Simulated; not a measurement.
# C2H5BSi: a spread of methods and bases

Aim: run C2H5BSi under a spread of inputs, and see what each costs and gives.

Computed with an electronic-structure code, Gaussian basis. Level: the settings change from run to run.

## (1) The relaxed structure

The structure was relaxed beforehand with PBE0-D4 in a triple-zeta def2 set.

SMILES `B1C=C[SiH2]1`, 9 atoms, charge 0, spin multiplicity 1.

Atoms are counted from 1 here; the program's logs count them from 0.

Bond lengths: B1–C2 1.521 Å, B1–Si4 1.998 Å, B1–H5 1.193 Å, C2–C3 1.364 Å, C2–H6 1.088 Å, C3–Si4 1.880 Å, C3–H7 1.090 Å, Si4–H8 1.486 Å, Si4–H9 1.491 Å. Angles: C2–B1–Si4 88.3°, C2–B1–H5 128.5°, Si4–B1–H5 139.7°, B1–C2–C3 97.3°, B1–C2–H6 134.4°, C3–C2–H6 125.6°, C2–C3–Si4 98.2°, C2–C3–H7 124.9°, Si4–C3–H7 136.8°, B1–Si4–C3 67.9°, B1–Si4–H8 118.2°, B1–Si4–H9 126.5°, C3–Si4–H8 111.1°, C3–Si4–H9 118.9°, H8–Si4–H9 108.1°.

## (2) BHLYP/def2-TZVP

Input file in.yaml:

```yaml
crystal:
  periodic: [false, false, false]
  atoms:
    - {symbol: B, position_ang: [-0.745531, 0.876975, -0.461610]}
    - {symbol: C, position_ang: [0.757270, 0.739698, -0.652390]}
    - {symbol: C, position_ang: [0.972890, -0.184825, 0.327691]}
    - {symbol: Si, position_ang: [-0.746180, -0.944173, 0.361159]}
    - {symbol: H, position_ang: [-1.408589, 1.868568, -0.476259]}
    - {symbol: H, position_ang: [1.522528, 1.348619, -1.128531]}
    - {symbol: H, position_ang: [1.905809, -0.304574, 0.878651]}
    - {symbol: H, position_ang: [-0.828483, -2.122486, -0.540576]}
    - {symbol: H, position_ang: [-1.341114, -1.324202, 1.674765]}
basis:
  gaussian: {orbitals: def2-TZVP}
hamiltonian: {xc: {name: BHLYP}}
output: {forces: true}
```

Command:

```
$ dft run in.yaml --threads 2 --pin off --events-out ev --progress --plain --max-ram 4352MiB
```

The program printed, cut to the lines that bear on the results:

```text
Functional definition: BHLYP
  name "BHLYP"
  cite "Becke, J. Chem. Phys. 98, 1372 (1993) doi:10.1063/1.464304"
  cite "Becke, Phys. Rev. A 38, 3098 (1988) doi:10.1103/PhysRevA.38.3098"
  cite "Lee, Yang & Parr, Phys. Rev. B 37, 785 (1988) doi:10.1103/PhysRevB.37.785"
[...]
1149 factors; their error is unknown
[...]
mean field -10706.89004336 eV, -393.4709517027 hartree, gradient 2.6e-5 eV, S^2 0.000000; 0 other end points of the search recorded, 0 dependent functions left out
[...]
reference -10706.89022213 eV, -393.4709582722 hartree; 18, 18 occupied and 142, 142 virtual orbitals, 1149 factors
Total energy: -10706.89022213 eV, -393.4709582722 hartree
Atom 0 at    -0.745531     0.876975    -0.461610 Å, force    -0.125670     0.178903    -0.055774 eV/Å
Atom 1 at     0.757270     0.739698    -0.652390 Å, force     0.152497    -0.124067     0.333570 eV/Å
Atom 2 at     0.972890    -0.184825     0.327691 Å, force     0.202254     0.176709    -0.151642 eV/Å
Atom 3 at    -0.746180    -0.944173     0.361159 Å, force     0.028559    -0.102480     0.018166 eV/Å
Atom 4 at    -1.408589     1.868568    -0.476259 Å, force     0.149460    -0.220300    -0.042574 eV/Å
Atom 5 at     1.522528     1.348619    -1.128531 Å, force    -0.238399    -0.175401     0.172888 eV/Å
Atom 6 at     1.905809    -0.304574     0.878651 Å, force    -0.258898     0.019538    -0.227405 eV/Å
Atom 7 at    -0.828483    -2.122486    -0.540576 Å, force    -0.009303     0.180819     0.177347 eV/Å
Atom 8 at    -1.341114    -1.324202     1.674765 Å, force     0.099499     0.066280    -0.224577 eV/Å
Dipole moment:     0.213693     0.019318     0.019604 e Å
```

Wall time 2.6 s (2 threads of Arm Neoverse V2, shared host); peak memory 0.33 GiB.

Largest force 0.387 eV/Å, dipole 1.03 D.

## (3) PBE0-DH/def2-TZVP

Options: charge -1, multiplicity 2, atoms shaken by 0.03 Å, a grid of angular degree 47, relativity set to none.

Input file in.yaml:

```yaml
crystal:
  periodic: [false, false, false]
  atoms:
    - {symbol: B, position_ang: [-0.758793, 0.885918, -0.459344]}
    - {symbol: C, position_ang: [0.757284, 0.769494, -0.695038]}
    - {symbol: C, position_ang: [1.024040, -0.175409, 0.290528]}
    - {symbol: Si, position_ang: [-0.729046, -0.980089, 0.361850]}
    - {symbol: H, position_ang: [-1.375397, 1.860956, -0.497909]}
    - {symbol: H, position_ang: [1.494412, 1.340108, -1.156741]}
    - {symbol: H, position_ang: [1.876521, -0.281992, 0.910904]}
    - {symbol: H, position_ang: [-0.823179, -2.083905, -0.564266]}
    - {symbol: H, position_ang: [-1.293618, -1.290463, 1.702626]}
basis:
  gaussian: {orbitals: def2-TZVP, final_grid: {core_spheres: 20, valence_spheres: 16, degree: 47}}
total_charge: -1
magnetization: {spin_polarized: true, initial_magnetization: 1}
hamiltonian: {xc: {name: PBE0-DH}, pseudopotentials: {relativity: none}}
```

Launched as before.

The program printed, cut to the lines that bear on the results:

```text
Functional definition: PBE0-DH
  name "PBE0-DH"
  cite "Brémond & Adamo, J. Chem. Phys. 135, 024106 (2011) doi:10.1063/1.3604569"
  cite "Perdew, Burke & Ernzerhof, Phys. Rev. Lett. 77, 3865 (1996) doi:10.1103/PhysRevLett.77.3865"
[...]
1059 factors; integrals over basis functions are off by at most 8.8e-4 eV
[...]
mean field -10698.29721900 eV, -393.1551712319 hartree, gradient 7.4e-6 eV, S^2 0.795408; 2 other end points of the search recorded, 0 dependent functions left out
8 core orbitals not correlated: weight in the atoms' cores, before any rotation towards them, 1.000 or more for the frozen orbitals, at most 0.000 for the correlated occupied ones
reference -10698.29724158 eV, -393.1551720619 hartree; 11, 10 occupied and 141, 142 virtual orbitals, 1059 factors
second order -18.59031236 eV of doubles, -0.00000000 eV of singles
Total energy: -10700.62103063 eV, -393.2405697342 hartree
```

It took 11 s on 2 threads of Arm Neoverse V2, shared host; peak memory 0.45 GiB.

⟨S²⟩ 0.795.

## (4) B97/x2c-TZVPPall

Options: atoms shaken by 0.03 Å.

Input file in.yaml:

```yaml
crystal:
  periodic: [false, false, false]
  atoms:
    - {symbol: B, position_ang: [-0.791951, 0.883720, -0.423969]}
    - {symbol: C, position_ang: [0.765392, 0.736533, -0.609114]}
    - {symbol: C, position_ang: [1.011664, -0.164398, 0.329970]}
    - {symbol: Si, position_ang: [-0.737000, -0.921344, 0.341940]}
    - {symbol: H, position_ang: [-1.415078, 1.841165, -0.479063]}
    - {symbol: H, position_ang: [1.500108, 1.329210, -1.174850]}
    - {symbol: H, position_ang: [1.924794, -0.317037, 0.853722]}
    - {symbol: H, position_ang: [-0.784586, -2.128283, -0.549885]}
    - {symbol: H, position_ang: [-1.332896, -1.306080, 1.669755]}
basis:
  gaussian: {orbitals: x2c-TZVPPall}
hamiltonian: {xc: {name: B97}}
```

Launched as before.

The program printed, cut to the lines that bear on the results:

```text
Functional definition: B97
  name "B97"
  cite "Becke, J. Chem. Phys. 107, 8554 (1997) doi:10.1063/1.475007"
[...]
      + integral(e_c_pw_opposite_spin*poly(b97_u_opposite, cos0, cos1, cos2))
1127 factors; their error is unknown
[...]
mean field -10724.13914934 eV, -394.1048446558 hartree, gradient 7.6e-5 eV, S^2 0.000000; 0 other end points of the search recorded, 0 dependent functions left out
reference -10724.13917735 eV, -394.1048456849 hartree; 18, 18 occupied and 187, 187 virtual orbitals, 1127 factors
Total energy: -10724.13917735 eV, -394.1048456849 hartree
Relativity: scalar
```

Wall time 5.5 s (2 threads of Arm Neoverse V2, shared host); peak memory 0.36 GiB.

## (5) LC-wPBE/ANO-RCC-VTZP

This run has charge +1, multiplicity 2, restricted open-shell orbitals, atoms shaken by 0.08 Å.

Input file in.yaml:

```yaml
crystal:
  periodic: [false, false, false]
  atoms:
    - {symbol: B, position_ang: [-0.683982, 1.069771, -0.450452]}
    - {symbol: C, position_ang: [0.759508, 0.802922, -0.567779]}
    - {symbol: C, position_ang: [0.877808, -0.239599, 0.334863]}
    - {symbol: Si, position_ang: [-0.673653, -1.064516, 0.438375]}
    - {symbol: H, position_ang: [-1.417757, 1.809839, -0.491197]}
    - {symbol: H, position_ang: [1.473386, 1.373758, -1.200487]}
    - {symbol: H, position_ang: [1.986607, -0.326414, 0.737974]}
    - {symbol: H, position_ang: [-0.875488, -2.104916, -0.499074]}
    - {symbol: H, position_ang: [-1.526659, -1.178695, 1.708572]}
basis:
  gaussian: {orbitals: ANO-RCC-VTZP}
total_charge: 1
magnetization: {spin_polarized: false, initial_magnetization: 1}
hamiltonian: {xc: {name: LC-wPBE}}
output: {forces: true}
```

Same command.

The program printed, cut to the lines that bear on the results:

```text
Functional definition: LC-wPBE
  name "LC-wPBE"
  cite "Vydrov & Scuseria, J. Chem. Phys. 125, 234109 (2006) doi:10.1063/1.2409292"
  cite "Heyd & Scuseria, J. Chem. Phys. 120, 7274 (2004) doi:10.1063/1.1668634"
  cite "Ernzerhof & Perdew, J. Chem. Phys. 109, 3313 (1998) doi:10.1063/1.476928"
  cite "Perdew, Burke & Ernzerhof, Phys. Rev. Lett. 77, 3865 (1996) doi:10.1103/PhysRevLett.77.3865"
  parent pbe
[...]
1318 factors; their error is unknown
510 factors; integrals over basis functions are off by at most 4.7e-5 eV
[...]
mean field -10711.68570233 eV, -393.6471889194 hartree, gradient 5.0e-5 eV, S^2 0.750000; 0 other end points of the search recorded, 0 dependent functions left out
[...]
reference -10711.68570234 eV, -393.6471889197 hartree; 18, 17 occupied and 176, 177 virtual orbitals, 1318 factors
Total energy: -10711.68570234 eV, -393.6471889197 hartree
Relativity: scalar
Atom 0 at    -0.683982     1.069771    -0.450452 Å, force     3.525434    -3.102708    -0.297519 eV/Å
Atom 1 at     0.759508     0.802922    -0.567779 Å, force    -0.693631    -1.075222    -0.512786 eV/Å
Atom 2 at     0.877808    -0.239599     0.334863 Å, force     5.457456     2.821379    -0.234980 eV/Å
Atom 3 at    -0.673653    -1.064516     0.438375 Å, force    -2.294793    -0.226086     1.935456 eV/Å
Atom 4 at    -1.417757     1.809839    -0.491197 Å, force    -3.949008     3.314664     0.116369 eV/Å
Atom 5 at     1.473386     1.373758    -1.200487 Å, force    -0.033273    -0.498705     1.151929 eV/Å
Atom 6 at     1.986607    -0.326414     0.737974 Å, force    -2.523252    -0.672731    -0.450161 eV/Å
Atom 7 at    -0.875488    -2.104916    -0.499074 Å, force    -0.161178    -0.755920    -0.884540 eV/Å
Atom 8 at    -1.526659    -1.178695     1.708572 Å, force     0.672245     0.195329    -0.823768 eV/Å
Dipole moment:    -0.024587     0.051923    -0.025971 e Å
```

Run time: 13 s. Hardware: 2 threads of Arm Neoverse V2, shared host; peak memory 0.54 GiB.

Largest force 6.148 eV/Å.

## (6) CCSD(T)/def2-TZVPD

Input file in.yaml:

```yaml
crystal:
  periodic: [false, false, false]
  atoms:
    - {symbol: B, position_ang: [-0.745531, 0.876975, -0.461610]}
    - {symbol: C, position_ang: [0.757270, 0.739698, -0.652390]}
    - {symbol: C, position_ang: [0.972890, -0.184825, 0.327691]}
    - {symbol: Si, position_ang: [-0.746180, -0.944173, 0.361159]}
    - {symbol: H, position_ang: [-1.408589, 1.868568, -0.476259]}
    - {symbol: H, position_ang: [1.522528, 1.348619, -1.128531]}
    - {symbol: H, position_ang: [1.905809, -0.304574, 0.878651]}
    - {symbol: H, position_ang: [-0.828483, -2.122486, -0.540576]}
    - {symbol: H, position_ang: [-1.341114, -1.324202, 1.674765]}
basis:
  gaussian: {orbitals: def2-TZVPD}
hamiltonian: {xc: {name: HF}}
correlation: {method: ccsd_t}
```

The command is unchanged.

The program printed, cut to the lines that bear on the results:

```text
Functional definition: HF
  name "HF"
  cite "Fock, Z. Phys. 61, 126 (1930) doi:10.1007/BF01340294"
  parent pbe
[...]
1333 factors; integrals over basis functions are off by at most 1.0e-3 eV
[...]
mean field -10673.40388641 eV, -392.2403581325 hartree, gradient 9.3e-6 eV, S^2 0.000000; 0 other end points of the search recorded, 0 dependent functions left out
8 core orbitals not correlated: weight in the atoms' cores, before any rotation towards them, 1.000 or more for the frozen orbitals, at most 0.000 for the correlated occupied ones
reference -10673.40388641 eV, -392.2403581325 hartree; 10, 10 occupied and 181, 181 virtual orbitals, 1333 factors
second order -14.11451988 eV of doubles, -0.00000000 eV of singles
cycle   1  -14.74422502 eV  change   -6.3e-1 eV  update   9.2e-2
[...]
cycle  11  -15.27308781 eV  change   -1.4e-5 eV  update   9.6e-6
perturbative correction -0.74148886 eV, -0.0272492130 hartree
Total energy: -10689.41846308 eV, -392.8288829702 hartree
```

Run time: 39 s. Hardware: 2 threads of Arm Neoverse V2, shared host; peak memory 2.5 GiB.

T1 0.013.

## (7) r2SCAN0/def2-TZVPP

Options: D4 dispersion.

Edit in.yaml of step 6 so:

```diff
@@ -13,4 +13,3 @@
 basis:
-  gaussian: {orbitals: def2-TZVPD}
-hamiltonian: {xc: {name: HF}}
-correlation: {method: ccsd_t}
+  gaussian: {orbitals: def2-TZVPP}
+hamiltonian: {xc: {name: r2SCAN0}, dispersion: d4}
```

The command is unchanged.

The program printed, cut to the lines that bear on the results:

```text
Functional definition: r2SCAN0
  name "r2SCAN0"
  cite "Bursch, Neugebauer, Ehlert & Grimme, J. Chem. Phys. 156, 134105 (2022) doi:10.1063/5.0086040"
  cite "Furness, Kaplan, Ning, Perdew & Sun, J. Phys. Chem. Lett. 11, 8208 (2020) doi:10.1021/acs.jpclett.0c02405"
  cite "Furness, Kaplan, Ning, Perdew & Sun, J. Phys. Chem. Lett. 11, 9248 (2020) doi:10.1021/acs.jpclett.0c03077"
  parent r2scan
[...]
1115 factors; their error is unknown
[...]
mean field -10705.69366532 eV, -393.4269856207 hartree, gradient 3.2e-5 eV, S^2 0.000000; 0 other end points of the search recorded, 0 dependent functions left out
reference -10705.69367592 eV, -393.4269860101 hartree; 18, 18 occupied and 187, 187 virtual orbitals, 1115 factors
Total energy: -10705.74435587 eV, -393.4288484642 hartree
```

Wall time 3.5 s (2 threads of Arm Neoverse V2, shared host); peak memory 0.34 GiB.

## (8) B97/aug-cc-pVTZ

Edit in.yaml of step 7 so:

```diff
@@ -13,3 +13,4 @@
 basis:
-  gaussian: {orbitals: def2-TZVPP}
-hamiltonian: {xc: {name: r2SCAN0}, dispersion: d4}
+  gaussian: {orbitals: aug-cc-pVTZ}
+hamiltonian: {xc: {name: B97}}
+output: {forces: true}
```

Launched as before.

The program printed, cut to the lines that bear on the results:

```text
Functional definition: B97
  name "B97"
  cite "Becke, J. Chem. Phys. 107, 8554 (1997) doi:10.1063/1.475007"
[...]
      + integral(e_c_pw_opposite_spin*poly(b97_u_opposite, cos0, cos1, cos2))
1295 factors; their error is unknown
[...]
mean field -10706.74618857 eV, -393.4656651367 hartree, gradient 3.6e-5 eV, S^2 0.000000; 0 other end points of the search recorded, 0 dependent functions left out
[...]
reference -10706.74623283 eV, -393.4656667634 hartree; 18, 18 occupied and 285, 285 virtual orbitals, 1295 factors
Total energy: -10706.74623283 eV, -393.4656667634 hartree
Atom 0 at    -0.745531     0.876975    -0.461610 Å, force    -0.238670     0.215037    -0.085198 eV/Å
Atom 1 at     0.757270     0.739698    -0.652390 Å, force     0.117840     0.226904    -0.204030 eV/Å
Atom 2 at     0.972890    -0.184825     0.327691 Å, force     0.284747    -0.157096     0.192546 eV/Å
Atom 3 at    -0.746180    -0.944173     0.361159 Å, force    -0.195535    -0.197195     0.082334 eV/Å
Atom 4 at    -1.408589     1.868568    -0.476259 Å, force     0.021759    -0.033352    -0.007780 eV/Å
Atom 5 at     1.522528     1.348619    -1.128531 Å, force     0.016996     0.007809    -0.007128 eV/Å
Atom 6 at     1.905809    -0.304574     0.878651 Å, force     0.020622    -0.005169     0.009970 eV/Å
Atom 7 at    -0.828483    -2.122486    -0.540576 Å, force    -0.011075    -0.035997    -0.010793 eV/Å
Atom 8 at    -1.341114    -1.324202     1.674765 Å, force    -0.016683    -0.020942     0.030081 eV/Å
Dipole moment:     0.227374     0.021999     0.014685 e Å
```

Run time: 13 s. Hardware: 2 threads of Arm Neoverse V2, shared host; peak memory 0.98 GiB.

Largest force 0.378 eV/Å, dipole 1.10 D.

## (9) B3LYP/aug-pcseg-2

Options: atoms shaken by 0.03 Å.

Input file in.yaml:

```yaml
crystal:
  periodic: [false, false, false]
  atoms:
    - {symbol: B, position_ang: [-0.788882, 0.872833, -0.506606]}
    - {symbol: C, position_ang: [0.732451, 0.763008, -0.627268]}
    - {symbol: C, position_ang: [1.045480, -0.176742, 0.315215]}
    - {symbol: Si, position_ang: [-0.746245, -1.003298, 0.383421]}
    - {symbol: H, position_ang: [-1.444837, 1.776965, -0.524899]}
    - {symbol: H, position_ang: [1.510136, 1.339390, -1.153688]}
    - {symbol: H, position_ang: [1.850458, -0.318751, 0.879555]}
    - {symbol: H, position_ang: [-0.834110, -2.152413, -0.539774]}
    - {symbol: H, position_ang: [-1.295112, -1.344049, 1.677956]}
basis:
  gaussian: {orbitals: aug-pcseg-2}
hamiltonian: {xc: {name: B3LYP}}
output: {forces: true}
```

Same command.

The program printed, cut to the lines that bear on the results:

```text
Functional definition: B3LYP
  name "B3LYP"
  cite "Stephens, Devlin, Chabalowski & Frisch, J. Phys. Chem. 98, 11623 (1994) doi:10.1021/j100096a001"
  cite "Becke, Phys. Rev. A 38, 3098 (1988) doi:10.1103/PhysRevA.38.3098"
  cite "Lee, Yang & Parr, Phys. Rev. B 37, 785 (1988) doi:10.1103/PhysRevB.37.785"
  cite "Vosko, Wilk & Nusair, Can. J. Phys. 58, 1200 (1980) doi:10.1139/p80-159"
[...]
1249 factors; their error is unknown
[...]
mean field -10709.22619372 eV, -393.5568036451 hartree, gradient 5.6e-5 eV, S^2 0.000000; 0 other end points of the search recorded, 0 dependent functions left out
[...]
reference -10709.22651304 eV, -393.5568153798 hartree; 18, 18 occupied and 285, 285 virtual orbitals, 1249 factors
Total energy: -10709.22651304 eV, -393.5568153798 hartree
Atom 0 at    -0.788882     0.872833    -0.506606 Å, force     1.440199    -2.330139     0.622308 eV/Å
Atom 1 at     0.732451     0.763008    -0.627268 Å, force     0.929748    -0.024639    -0.378453 eV/Å
Atom 2 at     1.045480    -0.176742     0.315215 Å, force    -5.262506    -0.032562    -1.938036 eV/Å
Atom 3 at    -0.746245    -1.003298     0.383421 Å, force     1.184277     1.504746    -0.976242 eV/Å
Atom 4 at    -1.444837     1.776965    -0.524899 Å, force    -1.173971     1.596595    -0.180973 eV/Å
Atom 5 at     1.510136     1.339390    -1.153688 Å, force    -0.450618     0.082122     0.291359 eV/Å
Atom 6 at     1.850458    -0.318751     0.879555 Å, force     3.634825    -0.381002     1.883715 eV/Å
Atom 7 at    -0.834110    -2.152413    -0.539774 Å, force     0.018746    -0.134922     0.047319 eV/Å
Atom 8 at    -1.295112    -1.344049     1.677956 Å, force    -0.320700    -0.280200     0.629001 eV/Å
Dipole moment:     0.178971     0.006437     0.034250 e Å
```

It took 8 s on 2 threads of Arm Neoverse V2, shared host; peak memory 0.92 GiB.

Largest force 5.608 eV/Å, dipole 0.88 D.

## (10) r2SCAN0/def2-SVPD

This run has a point charge of -1.00 e beside it.

Input file in.yaml:

```yaml
crystal:
  periodic: [false, false, false]
  atoms:
    - {symbol: B, position_ang: [-0.745531, 0.876975, -0.461610]}
    - {symbol: C, position_ang: [0.757270, 0.739698, -0.652390]}
    - {symbol: C, position_ang: [0.972890, -0.184825, 0.327691]}
    - {symbol: Si, position_ang: [-0.746180, -0.944173, 0.361159]}
    - {symbol: H, position_ang: [-1.408589, 1.868568, -0.476259]}
    - {symbol: H, position_ang: [1.522528, 1.348619, -1.128531]}
    - {symbol: H, position_ang: [1.905809, -0.304574, 0.878651]}
    - {symbol: H, position_ang: [-0.828483, -2.122486, -0.540576]}
    - {symbol: H, position_ang: [-1.341114, -1.324202, 1.674765]}
basis:
  gaussian: {orbitals: def2-SVPD, point_charges: [{charge: -1.00, position_ang: [5.225, -0.871, -0.987]}]}
hamiltonian: {xc: {name: r2SCAN0}}
output: {forces: true}
```

Same command.

The program printed, cut to the lines that bear on the results:

```text
Functional definition: r2SCAN0
  name "r2SCAN0"
  cite "Bursch, Neugebauer, Ehlert & Grimme, J. Chem. Phys. 156, 134105 (2022) doi:10.1063/5.0086040"
  cite "Furness, Kaplan, Ning, Perdew & Sun, J. Phys. Chem. Lett. 11, 8208 (2020) doi:10.1021/acs.jpclett.0c02405"
  cite "Furness, Kaplan, Ning, Perdew & Sun, J. Phys. Chem. Lett. 11, 9248 (2020) doi:10.1021/acs.jpclett.0c03077"
  parent r2scan
[...]
1062 factors; their error is unknown
[...]
mean field -10700.18604207 eV, -393.2245841993 hartree, gradient 8.7e-6 eV, S^2 0.000000; 0 other end points of the search recorded, 0 dependent functions left out
[...]
reference -10700.18605227 eV, -393.2245845742 hartree; 18, 18 occupied and 106, 106 virtual orbitals, 1062 factors
Total energy: -10700.18605227 eV, -393.2245845742 hartree
Atom 0 at    -0.745531     0.876975    -0.461610 Å, force     0.157187    -0.130146     0.091000 eV/Å
Atom 1 at     0.757270     0.739698    -0.652390 Å, force    -0.189601     0.114218    -0.213797 eV/Å
Atom 2 at     0.972890    -0.184825     0.327691 Å, force    -0.039398    -0.057857     0.162259 eV/Å
Atom 3 at    -0.746180    -0.944173     0.361159 Å, force     0.124052    -0.008799    -0.106484 eV/Å
Atom 4 at    -1.408589     1.868568    -0.476259 Å, force    -0.141438     0.185853    -0.015566 eV/Å
Atom 5 at     1.522528     1.348619    -1.128531 Å, force     0.158786    -0.023089    -0.017884 eV/Å
Atom 6 at     1.905809    -0.304574     0.878651 Å, force     0.158956    -0.022527    -0.027454 eV/Å
Atom 7 at    -0.828483    -2.122486    -0.540576 Å, force    -0.059208    -0.049818     0.008999 eV/Å
Atom 8 at    -1.341114    -1.324202     1.674765 Å, force    -0.075693    -0.046056     0.069351 eV/Å
Dipole moment:     0.541636     0.000396    -0.016376 e Å
```

Wall time 3.3 s (2 threads of Arm Neoverse V2, shared host); peak memory 0.25 GiB.

Largest force 0.308 eV/Å, dipole 2.60 D.

## (11) The runs in one table

| level | charge | multiplicity | geometry | functions | energy (eV) | time |
| --- | --- | --- | --- | --- | --- | --- |
| BHLYP/def2-TZVP | 0 | 1 | relaxed | 160 | -10706.890 | 2.6 s |
| PBE0-DH/def2-TZVP | -1 | 2 | shaken | 160 | -10700.621 | 11 s |
| B97/x2c-TZVPPall | 0 | 1 | shaken | 205 | -10724.139 | 5.5 s |
| LC-wPBE/ANO-RCC-VTZP | 1 | 2 | shaken | 194 | -10711.686 | 13 s |
| CCSD(T)/def2-TZVPD | 0 | 1 | relaxed | 199 | -10689.418 | 39 s |
| r2SCAN0/def2-TZVPP | 0 | 1 | relaxed | 205 | -10705.744 | 3.5 s |
| B97/aug-cc-pVTZ | 0 | 1 | relaxed | 303 | -10706.746 | 13 s |
| B3LYP/aug-pcseg-2 | 0 | 1 | shaken | 303 | -10709.227 | 8 s |
| r2SCAN0/def2-SVPD | 0 | 1 | relaxed, point charge | 124 | -10700.186 | 3.3 s |

## (12) What came out

| quantity | value |
| --- | --- |
| runs | 9 |
| quickest | BHLYP/def2-TZVP, 2.6 s |
| slowest | CCSD(T)/def2-TZVPD, 39 s |
| spread of total energies, same state and geometry | 17.5 eV |
| dipole, same state and geometry | 1.03 to 1.10 D |

What this shows: Run time spans a factor of 15, from BHLYP/def2-TZVP to CCSD(T)/def2-TZVPD. The jobs differ in tasks and options as well as level. The totals spread over 17 eV; they can't be compared across methods or bases. At the PBE0-D4/def2-TZVP geometry and in the same state, runs without warnings or point charges leave forces up to 0.39 eV/Å (BHLYP/def2-TZVP), against 5.6 eV/Å where the atoms were moved.
